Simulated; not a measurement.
**Excited configurations of O⁺**

Aim: excitation energies and quantum defects of the outer electron of O⁺, by total-energy differences.

Program: a radial shooting solver on a logarithmic mesh, Libxc functionals. Level of theory: scalar-relativistic Kohn-Sham, PBE, spin-polarised, spherical densities, finite nucleus; open shells are filled with parallel spins first. These are calculated values, not measurements, unless marked.

## Step 1: The system

- element: oxygen (Z = 8)
- charge: +1
- electrons: 7
- configuration: [He] 2s2 2p3
- nuclear rms radius: 2.6991 fm

The outer shells:

O⁺
```
[He] core
2s [↑↓]
2p [↑ ][↑ ][↑ ]
```

## Step 2: Ground configuration: [He] 2s2 2p3

The run's settings:

```text
Z 8
configuration [He] 2s2 2p3
relativity scalar-relativistic
functional pbe,pbe
spin polarised
nucleus finite rms 2.6991 fm
c 137.035999084
```

Command:

```console
python run_ks.py task.json out
```

All runs below come from this command, one after another.

## Step 3: The ion: [He] 2s2 2p2

Settings, as their differences from step 2:

```diff
@@ -1,3 +1,3 @@
 Z 8
-configuration [He] 2s2 2p3
+configuration [He] 2s2 2p2
 relativity scalar-relativistic
```

## Step 4: Outer electron in 3s: [He] 2s2 2p2 3s1

Settings, as their differences from step 3:

```diff
@@ -1,3 +1,3 @@
 Z 8
-configuration [He] 2s2 2p2
+configuration [He] 2s2 2p2 3s1
 relativity scalar-relativistic
```

## Step 5: Outer electron in 4s: [He] 2s2 2p2 4s1

The run's settings:

```text
Z 8
configuration [He] 2s2 2p2 4s1
relativity scalar-relativistic
functional pbe,pbe
spin polarised
nucleus finite rms 2.6991 fm
c 137.035999084
```

## Step 6: Outer electron in 4p: [He] 2s2 2p2 4p1

The run's settings:

```text
Z 8
configuration [He] 2s2 2p2 4p1
relativity scalar-relativistic
functional pbe,pbe
spin polarised
nucleus finite rms 2.6991 fm
c 137.035999084
```

## Step 7: Outer electron in 5s: [He] 2s2 2p2 5s1

The run's settings:

```text
Z 8
configuration [He] 2s2 2p2 5s1
relativity scalar-relativistic
functional pbe,pbe
spin polarised
nucleus finite rms 2.6991 fm
c 137.035999084
```

## Step 8: Outer electron in 5d: [He] 2s2 2p2 5d1

The run's settings:

```text
Z 8
configuration [He] 2s2 2p2 5d1
relativity scalar-relativistic
functional pbe,pbe
spin polarised
nucleus finite rms 2.6991 fm
c 137.035999084
```

## Step 9: Outer electron in 5f: [He] 2s2 2p2 5f1

The run's settings:

```text
Z 8
configuration [He] 2s2 2p2 5f1
relativity scalar-relativistic
functional pbe,pbe
spin polarised
nucleus finite rms 2.6991 fm
c 137.035999084
```

## Step 10: Outer electron in 6p: [He] 2s2 2p2 6p1

The run's settings:

```text
Z 8
configuration [He] 2s2 2p2 6p1
relativity scalar-relativistic
functional pbe,pbe
spin polarised
nucleus finite rms 2.6991 fm
c 137.035999084
```

## Step 11: Outer electron in 6f: [He] 2s2 2p2 6f1

The run's settings:

```text
Z 8
configuration [He] 2s2 2p2 6f1
relativity scalar-relativistic
functional pbe,pbe
spin polarised
nucleus finite rms 2.6991 fm
c 137.035999084
```

## Step 12: Outer electron in 7d: [He] 2s2 2p2 7d1

The run's settings:

```text
Z 8
configuration [He] 2s2 2p2 7d1
relativity scalar-relativistic
functional pbe,pbe
spin polarised
nucleus finite rms 2.6991 fm
c 137.035999084
```

Q: Predict the outcome of this session. Wanted: for each run, outer orbital; excitation; binding; n*; quantum defect; <r>.

The runs gave:

```csv
outer orbital,excitation (eV),binding (eV),n*,quantum defect,<r> (bohr)
3s,23.099,12.396,2.095,0.905,3.432
4s,29.491,6.004,3.011,0.989,7.120
4p,30.407,5.088,3.270,0.730,7.958
5s,31.966,3.530,3.927,1.073,12.15
5d,32.880,2.615,4.562,0.438,15.02
5f,33.104,2.391,4.771,0.229,14.91
6p,33.388,2.107,5.082,0.918,20.10
6f,33.790,1.705,5.649,0.351,22.46
7d,34.140,1.356,6.336,0.664,30.88
```

In words: Binding is E(ion) − E, and n* = 2/√(2·binding) in atomic units. The Δ-SCF energy to the ion that was run is 35.495 eV (NIST's first ionisation energy, to the ion's ground state: 35.121 eV, measured). Mean quantum defects: s 0.99, p 0.82, d 0.55, f 0.29. They fall with l, since high-l orbitals stay out of the core. Self-interaction in the functional shifts them, so they are the method's values and not measured ones. Open shells are spherical and high-spin; term and fine-structure splittings are not resolved.

**Sources of the measured values.**

NIST reports: ionisation energy of O⁺ 35.1211 eV.

Time and hardware: 11 timed runs behind this took 0.06 to 0.23 s of wall time each (median 0.11 s), on one thread of Arm Neoverse V2. The hosts were shared with other jobs, which can slow a run.
